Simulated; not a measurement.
# WS2: two normal modes frozen in

A grid of calculations on WS2 (P-6m2, No. 187; 6 atoms in the cell), to see where the energy is lowest and how it rises around there.

Program: an electronic-structure code. Level of theory: DFT LDA+D3(BJ), scalar-relativistic, plane waves, PAW. These are calculated values, not measurements.

2 further runs of the same task are left out: 2 set aside as unsound or not needed. Runs told in other sessions of the task aren't counted.

**1. The starting structure**

Symmetry: P-6m2, No. 187, hexagonal system. The conventional cell has a = 3.099 Å, b = 3.099 Å, c = 16.943 Å, α = 90.00°, β = 90.00°, γ = 120.00°. Around W (site symmetry -6m2) lie 6 S at 2.38 Å. Around S (site symmetry 3m) lie 3 W at 2.38 Å.

As a file:

```xyz
3
Lattice="3.0988 0.0000 0.0000 -1.5494 2.6836 0.0000 0.0000 0.0000 16.9426" Properties=species:S:1:pos:R:3 pbc="T T T"
W     0.0000    1.7891    0.0000
S     1.5494    0.8945   15.3767
S     1.5494    0.8945    1.5660
```

It goes back to an entry of the Materials Project, which need not be the stable form.

It is the result of an earlier relaxation at this level (volume 46.96 Å³/atom; gap on the mesh: 1.99 eV).

**2. Reference run: the relaxed cell repeated 2 times**

Input file input.yaml:

```yaml
crystal:
  lattice:
    - [3.098772652, 0.0, 0.0]
    - [0.0, 5.3672316744, 0.0]
    - [0.0, 0.0, 16.942628177]
  atoms:
    - { symbol: W, position: [0.0, 0.3333333333, 0.0] }
    - { symbol: W, position: [0.5, 0.8333333333, 0.0] }
    - { symbol: S, position: [0.5, 0.1666666667, 0.9075720047] }
    - { symbol: S, position: [0.0, 0.6666666667, 0.9075720047] }
    - { symbol: S, position: [0.5, 0.1666666667, 0.0924279953] }
    - { symbol: S, position: [0.0, 0.6666666667, 0.0924279953] }
basis:
  ecutwfc: 420
kpoints:
  mp_grid: { grid: [10, 6, 2] }
hamiltonian:
  xc: lda
  pseudopotentials: { kind: paw, paw: { folder: soft_1 } }
  dispersion: d3bj
scf:
  occupations: { method: gaussian, width: 0.05 }
output:
  forces: true
  stress: true
  eigenvalues: true
```

On the command line:

```console
$ dft run input.yaml --threads 2 --pin off --max-ram 4096MiB --backend cpu --events-out ev --progress --plain --runs-dir out
```

Output, shortened:

```text
Warning: <dir> the record states the generating functional pbe (its physics header spells it `PBE`), which answers neither for hamiltonian.xc's functional nor for the lda family's — results may be inconsistent (PPs are generated against a specific XC)
[...]
Warning: the engine holds no damping parameters fitted to this dispersion correction and functional, so the run takes those fitted to pbe (hamiltonian.dispersion, under Limitations)
Warning: RAYON_NUM_THREADS=2 ignored (pool sized by the plan → 2); use --threads N
[...]
Pseudopotentials: kind: paw
Pseudopotential: W, paw, valence charge 14, recommended cutoff 420 eV (normal), <dir>
Pseudopotential: S, paw, valence charge 6, recommended cutoff 420 eV (normal), <dir>
Functional definition: SPW92
[...]
Crystal: 6 atoms, lattice volume = 281.787 Å³
Basis set: ecut = 420 eV, 5487 PW (Γ)
Bands: 32, of which v1, the nominal top of the filled ones, is band 26 counted from 1 (25 counted from 0)
Symmetry: 8 space group operations
Space group: P-6m2 (ITA 187), of the structure as read, at distance tolerance 6.6e-5 Å
k-points: 48 of 120 (time reversal used)
[...]
SCF iter   1: F=—  HF=-23747.749945 eV  |F-HF|=—  |Δ(HF+E_count)|=         —  Δρ=2.71e-2  dr2=2.75e0  ethr=3.10e-3  ⟨swp⟩=11.3  Hψ=9823  notcnv=0
[...]
SCF iter   8: F=-23746.772017 eV  HF=-23746.772017 eV  |F-HF|=1.55e-8  |Δ(HF+E_count)|=   3.18e-7  Δρ=3.74e-6  dr2=4.97e-8  ethr=1.92e-10  ⟨swp⟩=12.4  Hψ=9659  notcnv=0
[...]
SCF converged after 8 iterations
Free energy (F): -23746.772017 eV
[...]
E sigma→0 (E₀):  -23746.772017 eV
Fermi energy:    1.358550 eV
[...]
--- Forces (eV/Å), atoms counted from 1 ---
  atom   1  W      0.00000000     0.00001189     0.00000000
  atom   2  W      0.00000000     0.00001189     0.00000000
  atom   3  S     -0.00000000    -0.00000811     0.00466423
  atom   4  S     -0.00000000    -0.00000811     0.00466423
  atom   5  S     -0.00000000    -0.00000811    -0.00466423
  atom   6  S     -0.00000000    -0.00000811    -0.00466423
[...]
--- Stress (GPa, compression-positive) ---
       -0.024879      -0.000000       0.000000
        0.000000      -0.024009      -0.000000
        0.000000      -0.000000      -0.031655
  P = ⅓ Tr σ = -0.0268 GPa (-0.268 kbar)
--- Band table (eV; the first three rows and the last of 48) ---
[...]
```

Wall time 30 s (2 threads of Arm Neoverse N1, shared host); peak memory 0.59 GiB.

**3. Harmonic modes of this cell**

input.yaml, as its differences from that of step 2:

```diff
@@ -23,4 +23,8 @@
 output:
-  forces: true
-  stress: true
   eigenvalues: true
+phonons:
+  method: fd
+  supercell: [1, 1, 1]
+  amplitude: 0.02
+  eigenvectors: true
+  dielectric: false
```

On the command line:

```console
$ dft run input.yaml --threads 2 --pin off --max-ram 4096MiB --backend cpu --events-out ev --progress --plain --runs-dir out
```

Output, shortened:

```text
Warning: <dir> the record states the generating functional pbe (its physics header spells it `PBE`), which answers neither for hamiltonian.xc's functional nor for the lda family's — results may be inconsistent (PPs are generated against a specific XC)
[...]
Warning: the engine holds no damping parameters fitted to this dispersion correction and functional, so the run takes those fitted to pbe (hamiltonian.dispersion, under Limitations)
Warning: RAYON_NUM_THREADS=2 ignored (pool sized by the plan → 2); use --threads N
[...]
[... 4 set-up lines as earlier in the session ...]
[...]
Crystal: 6 atoms, lattice volume = 281.787 Å³
Basis set: ecut = 420 eV, 5487 PW (Γ)
Bands: 32, of which v1, the nominal top of the filled ones, is band 26 counted from 1 (25 counted from 0)
[... 1 set-up line as earlier in the session ...]
k-points: 48 of 120 (time reversal used)
[...]
  atom   5  S     -0.00000000    -0.00000920    -0.00466065
  atom   6  S      0.00000000    -0.00000920    -0.00466065
[...]
--- Band table (eV; the first three rows and the last of 48) ---
[...]
--- Phonons: 6 displaced members + reference (amplitude 0.02 Å, Σ member SCF iterations 50) ---
  symmetry images taken by strict's conditions (phonons.symmetry_images: auto; settled by no image being taken that strict refuses)
  ASR residual: 5.250e-3 → 0.000e0 eV/Å²; symmetrization residual: 5.116e-3 eV/Å²
  pairwise dispersion correction: d3bj (s6 = 1.0, s8 = 0.7875, a1 = 0.4289, a2_bohr = 4.4407), with the weights of each atom's references fixed at the reference crystal's, and the forces and stress that the weights' published response gives there kept as a pressure on the atom's counted [...]
  largest component of a force at the reference: 4.7e-3 eV/Å
  ASR residual per site (eV/Å²): 5.25e-3 5.25e-3 5.13e-3 5.13e-3 5.13e-3 5.13e-3
  Γ frequencies (cm⁻¹): 0.00 0.00 0.00 134.20 146.16 183.53 302.87 302.91 330.18 354.08 358.85 365.65 365.69 378.48 382.15 416.34 425.26 449.41
  density of states and harmonic sums: on the 20×12×1 q-mesh, interpolated from the force constants of a 1×1×1 supercell (no non-analytic term)
  largest difference from the sums on the solved wave vectors: F 4.78e-1 eV, S 7.35e-4 and C_V 2.57e-4 eV/K
[...]
```

Run time: 4.1 min. Hardware: 2 threads of Arm Neoverse N1, shared host; peak memory 0.81 GiB.

The modes, lowest first (cm⁻¹, without the LO–TO term): 1: 0, 2: 0, 3: 0, 4: 134, 5: 146, 6: 184, 7: 303, 8: 303, 9: 330, 10: 354, 11: 359, 12: 366, 13: 366, 14: 378, 15: 382, 16: 416, 17: 425, 18: 449. The cell doubles the primitive one, so its zone centre also holds the primitive cell's point q = (0, 1/2, 0). Three modes near zero are the rigid translations.

**4. Setting up the map**

The energy is mapped over two normal modes frozen in (zone-centre modes of the cell shown, which folds in the wave vector (0, 1/2, 0) of the primitive cell).

The axes are (1) amplitude of mode 4 (134 cm⁻¹), largest displacement: 9 values from −0.075 Å; (2) amplitude of mode 5 (146 cm⁻¹), largest displacement: 9 values from −0.071 Å.

Nothing else is relaxed (the cell and all other modes fixed). Energies count from the relaxed high-symmetry cell. Points are written as (first, second).

Displacement patterns for an amplitude of 1 (Å):

```csv
atom,x1,y1,z1,x2,y2,z2
W1,1.000,0.000,0.000,0.000,0.000,1.000
W2,-1.000,0.000,0.000,0.000,0.000,-1.000
S3,0.940,0.000,0.000,0.000,0.710,0.418
S4,-0.940,0.000,0.000,0.000,-0.710,-0.418
S5,0.940,0.000,0.000,0.000,-0.710,0.418
S6,-0.940,0.000,0.000,0.000,0.710,-0.418
```

Below, 8 of the grid's runs; all are launched alike.

**5. Grid point (−0.037 Å, −0.071 Å)**

Input file input.yaml:

```yaml
crystal:
  lattice:
    - [3.098772652, 0.0, 0.0]
    - [0.0, 5.3672316744, 0.0]
    - [0.0, 0.0, 16.942628177]
  atoms:
    - { symbol: W, position: [-0.0121015654, 0.3333333333, -0.0041906131] }
    - { symbol: W, position: [0.5121015654, 0.8333333333, 0.0041906131] }
    - { symbol: S, position: [0.4886273051, 0.1572747299, 0.9058222584] }
    - { symbol: S, position: [0.0113726949, 0.6760586035, 0.909321751] }
    - { symbol: S, position: [0.4886273051, 0.1760586035, 0.090678249] }
    - { symbol: S, position: [0.0113726949, 0.6572747299, 0.0941777416] }
basis:
  ecutwfc: 420
kpoints:
  mp_grid: { grid: [10, 6, 2] }
hamiltonian:
  xc: lda
  pseudopotentials: { kind: paw, paw: { folder: soft_1 } }
  dispersion: d3bj
scf:
  occupations: { method: gaussian, width: 0.05 }
output:
  forces: true
  stress: true
  eigenvalues: true
```

On the command line:

```console
$ dft run input.yaml --threads 2 --pin off --max-ram 4096MiB --backend cpu --events-out ev --progress --plain --runs-dir out
```

Output, shortened:

```text
Warning: <dir> the record states the generating functional pbe (its physics header spells it `PBE`), which answers neither for hamiltonian.xc's functional nor for the lda family's — results may be inconsistent (PPs are generated against a specific XC)
[...]
Warning: the engine holds no damping parameters fitted to this dispersion correction and functional, so the run takes those fitted to pbe (hamiltonian.dispersion, under Limitations)
Warning: RAYON_NUM_THREADS=2 ignored (pool sized by the plan → 2); use --threads N
[...]
[... 4 set-up lines as earlier in the session ...]
[...]
Crystal: 6 atoms, lattice volume = 281.787 Å³
Basis set: ecut = 420 eV, 5487 PW (Γ)
Bands: 32, of which v1, the nominal top of the filled ones, is band 26 counted from 1 (25 counted from 0)
Symmetry: 2 space group operations
Space group: P21 (ITA 4), of the structure as read, at distance tolerance 6.6e-5 Å
k-points: 48 of 120 (time reversal used)
[...]
SCF iter   1: F=—  HF=-23747.634482 eV  |F-HF|=—  |Δ(HF+E_count)|=         —  Δρ=2.71e-2  dr2=2.74e0  ethr=3.10e-3  ⟨swp⟩=11.5  Hψ=9944  notcnv=0
[...]
SCF iter   9: F=-23746.659600 eV  HF=-23746.659600 eV  |F-HF|=1.01e-8  |Δ(HF+E_count)|=   5.65e-8  Δρ=2.29e-6  dr2=2.86e-8  ethr=1.92e-10  ⟨swp⟩=14.2  Hψ=8374  notcnv=0
[...]
SCF converged after 9 iterations
Free energy (F): -23746.659600 eV
[...]
E sigma→0 (E₀):  -23746.659600 eV
Fermi energy:    1.367943 eV
[...]
--- Forces (eV/Å), atoms counted from 1 ---
  atom   1  W      0.45514554     0.00221253     1.01643676
  atom   2  W     -0.45514554     0.00221253    -1.01643676
  atom   3  S      0.07972939     0.13261686     0.10931838
  atom   4  S     -0.07456748    -0.13483882    -0.03330718
  atom   5  S      0.07456748    -0.13483882     0.03330718
  atom   6  S     -0.07972939     0.13261686    -0.10931838
[...]
--- Stress (GPa, compression-positive) ---
       -0.048310      -0.000000      -0.051166
       -0.000000       0.195091       0.000000
       -0.051166       0.000000      -0.237012
  P = ⅓ Tr σ = -0.0301 GPa (-0.301 kbar)
--- Band table (eV; the first three rows and the last of 48) ---
[...]
```

Run time: 33 s. Hardware: 2 threads of Arm Neoverse N1, shared host; peak memory 0.59 GiB.

Energy on the map's scale: 112 meV.

**6. Point (−0.037 Å, 0.000 Å)**

Input file input.yaml:

```yaml
crystal:
  lattice:
    - [3.098772652, 0.0, 0.0]
    - [0.0, 5.3672316744, 0.0]
    - [0.0, 0.0, 16.942628177]
  atoms:
    - { symbol: W, position: [-0.0121015654, 0.3333333333, 0.0] }
    - { symbol: W, position: [0.5121015654, 0.8333333333, 0.0] }
    - { symbol: S, position: [0.4886273051, 0.1666666667, 0.9075720047] }
    - { symbol: S, position: [0.0113726949, 0.6666666667, 0.9075720047] }
    - { symbol: S, position: [0.4886273051, 0.1666666667, 0.0924279953] }
    - { symbol: S, position: [0.0113726949, 0.6666666667, 0.0924279953] }
basis:
  ecutwfc: 420
kpoints:
  mp_grid: { grid: [10, 6, 2] }
hamiltonian:
  xc: lda
  pseudopotentials: { kind: paw, paw: { folder: soft_1 } }
  dispersion: d3bj
scf:
  occupations: { method: gaussian, width: 0.05 }
output:
  forces: true
  stress: true
  eigenvalues: true
```

On the command line:

```console
$ dft run input.yaml --threads 2 --pin off --max-ram 4096MiB --backend cpu --events-out ev --progress --plain --runs-dir out
```

Output, shortened:

```text
[...]
SCF converged after 8 iterations
Free energy (F): -23746.749614 eV
[...]
E sigma→0 (E₀):  -23746.749614 eV
Fermi energy:    1.338802 eV
[...]
--- Forces (eV/Å), atoms counted from 1 ---
  atom   1  W      0.45657664     0.00425856    -0.00000000
  atom   2  W     -0.45657664     0.00425856     0.00000000
  atom   3  S      0.07486604    -0.00213130     0.00916968
  atom   4  S     -0.07486604    -0.00213130     0.00916968
  atom   5  S      0.07486604    -0.00213130    -0.00916968
  atom   6  S     -0.07486604    -0.00213130    -0.00916968
[...]
--- Stress (GPa, compression-positive) ---
       -0.034330      -0.000000       0.000000
       -0.000000       0.012182      -0.000000
        0.000000      -0.000000      -0.047698
  P = ⅓ Tr σ = -0.0233 GPa (-0.233 kbar)
--- Band table (eV; the first three rows and the last of 48) ---
[...]
```

It took 30 s on 2 threads of Arm Neoverse N1, shared host; peak memory 0.59 GiB.

Energy on the map's scale: 22 meV.

**7. Changed: occupations.method fermi_dirac, occupations.width 0.01, n_extra_bands 16, ecutwfc left out**

input.yaml, as its differences from that of step 6:

```diff
@@ -12,4 +12,2 @@
     - { symbol: S, position: [0.0113726949, 0.6666666667, 0.0924279953] }
-basis:
-  ecutwfc: 420
 kpoints:
@@ -21,6 +19,7 @@
 scf:
-  occupations: { method: gaussian, width: 0.05 }
+  occupations: { method: fermi_dirac, width: 0.01 }
+  n_extra_bands: 16
 output:
   forces: true
+  eigenvalues: true
   stress: true
-  eigenvalues: true
```

On the command line:

```console
$ dft run input.yaml --threads 2 --pin off --max-ram 4096MiB --backend cpu --events-out ev --progress --plain --runs-dir out
```

Output, shortened:

```text
Warning: <dir> the record states the generating functional pbe (its physics header spells it `PBE`), which answers neither for hamiltonian.xc's functional nor for the lda family's — results may be inconsistent (PPs are generated against a specific XC)
[...]
Warning: the engine holds no damping parameters fitted to this dispersion correction and functional, so the run takes those fitted to pbe (hamiltonian.dispersion, under Limitations)
Warning: RAYON_NUM_THREADS=2 ignored (pool sized by the plan → 2); use --threads N
scf.n_extra_bands = 16 over 26 filled bands (N_el = 52.0): the run solves 42 bands
[...]
[... 4 set-up lines as earlier in the session ...]
[...]
Crystal: 6 atoms, lattice volume = 281.787 Å³
Basis set: ecut = 420 eV, 5487 PW (Γ)
Bands: 42, of which v1, the nominal top of the filled ones, is band 26 counted from 1 (25 counted from 0)
Symmetry: 4 space group operations
Space group: Pmc21 (ITA 26), of the structure as read, at distance tolerance 6.6e-5 Å
k-points: 48 of 120 (time reversal used)
[...]
SCF iter   1: F=—  HF=-23747.725604 eV  |F-HF|=—  |Δ(HF+E_count)|=         —  Δρ=2.71e-2  dr2=2.72e0  ethr=3.10e-3  ⟨swp⟩=10.3  Hψ=13458  notcnv=0  defer=133
[...]
SCF iter   9: F=-23746.749614 eV  HF=-23746.749614 eV  |F-HF|=1.01e-8  |Δ(HF+E_count)|=   2.31e-8  Δρ=2.06e-6  dr2=1.30e-8  ethr=1.92e-10  ⟨swp⟩=18.4  Hψ=13722  notcnv=0
[...]
SCF converged after 9 iterations
Free energy (F): -23746.749614 eV
[...]
E sigma→0 (E₀):  -23746.749614 eV
Fermi energy:    1.338332 eV
[...]
--- Forces (eV/Å), atoms counted from 1 ---
  atom   1  W      0.45657467     0.00425888    -0.00000000
  atom   2  W     -0.45657467     0.00425888     0.00000000
  atom   3  S      0.07486995    -0.00213192     0.00919293
  atom   4  S     -0.07486995    -0.00213192     0.00919293
  atom   5  S      0.07486995    -0.00213192    -0.00919293
  atom   6  S     -0.07486995    -0.00213192    -0.00919293
[...]
--- Stress (GPa, compression-positive) ---
       -0.034341      -0.000000       0.000000
       -0.000000       0.012168      -0.000000
        0.000000      -0.000000      -0.047797
  P = ⅓ Tr σ = -0.0233 GPa (-0.233 kbar)
--- Band table (eV; the first three rows and the last of 48) ---
[...]
```

Run time: 39 s. Hardware: 2 threads of Arm Neoverse N1, shared host; peak memory 0.69 GiB.

```csv
run,ending,energy change,pressure (GPa),gap (eV),force (eV/Å),cycles,time
step 6,converged,0,0.0,2.01,0.46,8,30 s
variant,converged,0.0 meV/atom (σ→0),0.0,2.01,0.46,9,39 s
```

The changed input (smearing and band count) leaves the energy the same to the digits printed. Cost: 9 SCF cycles against 8.

**8. Point (−0.075 Å, −0.071 Å)**

Input file input.yaml:

```yaml
crystal:
  lattice:
    - [3.098772652, 0.0, 0.0]
    - [0.0, 5.3672316744, 0.0]
    - [0.0, 0.0, 16.942628177]
  atoms:
    - { symbol: W, position: [-0.0242031309, 0.3333333333, -0.0041906131] }
    - { symbol: W, position: [0.5242031309, 0.8333333333, 0.0041906131] }
    - { symbol: S, position: [0.4772546103, 0.1572747299, 0.9058222584] }
    - { symbol: S, position: [0.0227453897, 0.6760586035, 0.909321751] }
    - { symbol: S, position: [0.4772546103, 0.1760586035, 0.090678249] }
    - { symbol: S, position: [0.0227453897, 0.6572747299, 0.0941777416] }
basis:
  ecutwfc: 420
kpoints:
  mp_grid: { grid: [10, 6, 2] }
hamiltonian:
  xc: lda
  pseudopotentials: { kind: paw, paw: { folder: soft_1 } }
  dispersion: d3bj
scf:
  occupations: { method: gaussian, width: 0.05 }
output:
  forces: true
  stress: true
  eigenvalues: true
```

On the command line:

```console
$ dft run input.yaml --threads 2 --pin off --max-ram 4096MiB --backend cpu --events-out ev --progress --plain --runs-dir out
```

Output, shortened:

```text
Warning: <dir> the record states the generating functional pbe (its physics header spells it `PBE`), which answers neither for hamiltonian.xc's functional nor for the lda family's — results may be inconsistent (PPs are generated against a specific XC)
[...]
Warning: the engine holds no damping parameters fitted to this dispersion correction and functional, so the run takes those fitted to pbe (hamiltonian.dispersion, under Limitations)
Warning: RAYON_NUM_THREADS=2 ignored (pool sized by the plan → 2); use --threads N
[...]
[... 4 set-up lines as earlier in the session ...]
[...]
Crystal: 6 atoms, lattice volume = 281.787 Å³
Basis set: ecut = 420 eV, 5487 PW (Γ)
Bands: 32, of which v1, the nominal top of the filled ones, is band 26 counted from 1 (25 counted from 0)
[... 2 set-up lines as earlier in the session ...]
k-points: 48 of 120 (time reversal used)
[...]
SCF iter   1: F=—  HF=-23747.563239 eV  |F-HF|=—  |Δ(HF+E_count)|=         —  Δρ=2.70e-2  dr2=2.74e0  ethr=3.10e-3  ⟨swp⟩=11.8  Hψ=10041  notcnv=0
[...]
SCF iter   9: F=-23746.592136 eV  HF=-23746.592136 eV  |F-HF|=1.36e-8  |Δ(HF+E_count)|=   8.68e-8  Δρ=2.84e-6  dr2=3.07e-8  ethr=1.92e-10  ⟨swp⟩=12.3  Hψ=8897  notcnv=0
[...]
SCF converged after 9 iterations
Free energy (F): -23746.592136 eV
[...]
E sigma→0 (E₀):  -23746.592136 eV
Fermi energy:    1.324276 eV
[...]
--- Forces (eV/Å), atoms counted from 1 ---
  atom   1  W      0.90914050     0.01407904     1.01624314
  atom   2  W     -0.90914050     0.01407904    -1.01624314
  atom   3  S      0.15901448     0.13095306     0.12045420
  atom   4  S     -0.14869738    -0.14504141    -0.01846998
  atom   5  S      0.14869738    -0.14504141     0.01846998
  atom   6  S     -0.15901448     0.13095306    -0.12045420
[...]
--- Stress (GPa, compression-positive) ---
       -0.080138      -0.000000      -0.102143
       -0.000000       0.305697       0.000000
       -0.102143       0.000000      -0.283137
  P = ⅓ Tr σ = -0.0192 GPa (-0.192 kbar)
--- Band table (eV; the first three rows and the last of 48) ---
[...]
```

It took 35 s on 2 threads of Arm Neoverse N1, shared host; peak memory 0.59 GiB.

On the map this point reads 180 meV.

(Part 1 of 2 ends here.)
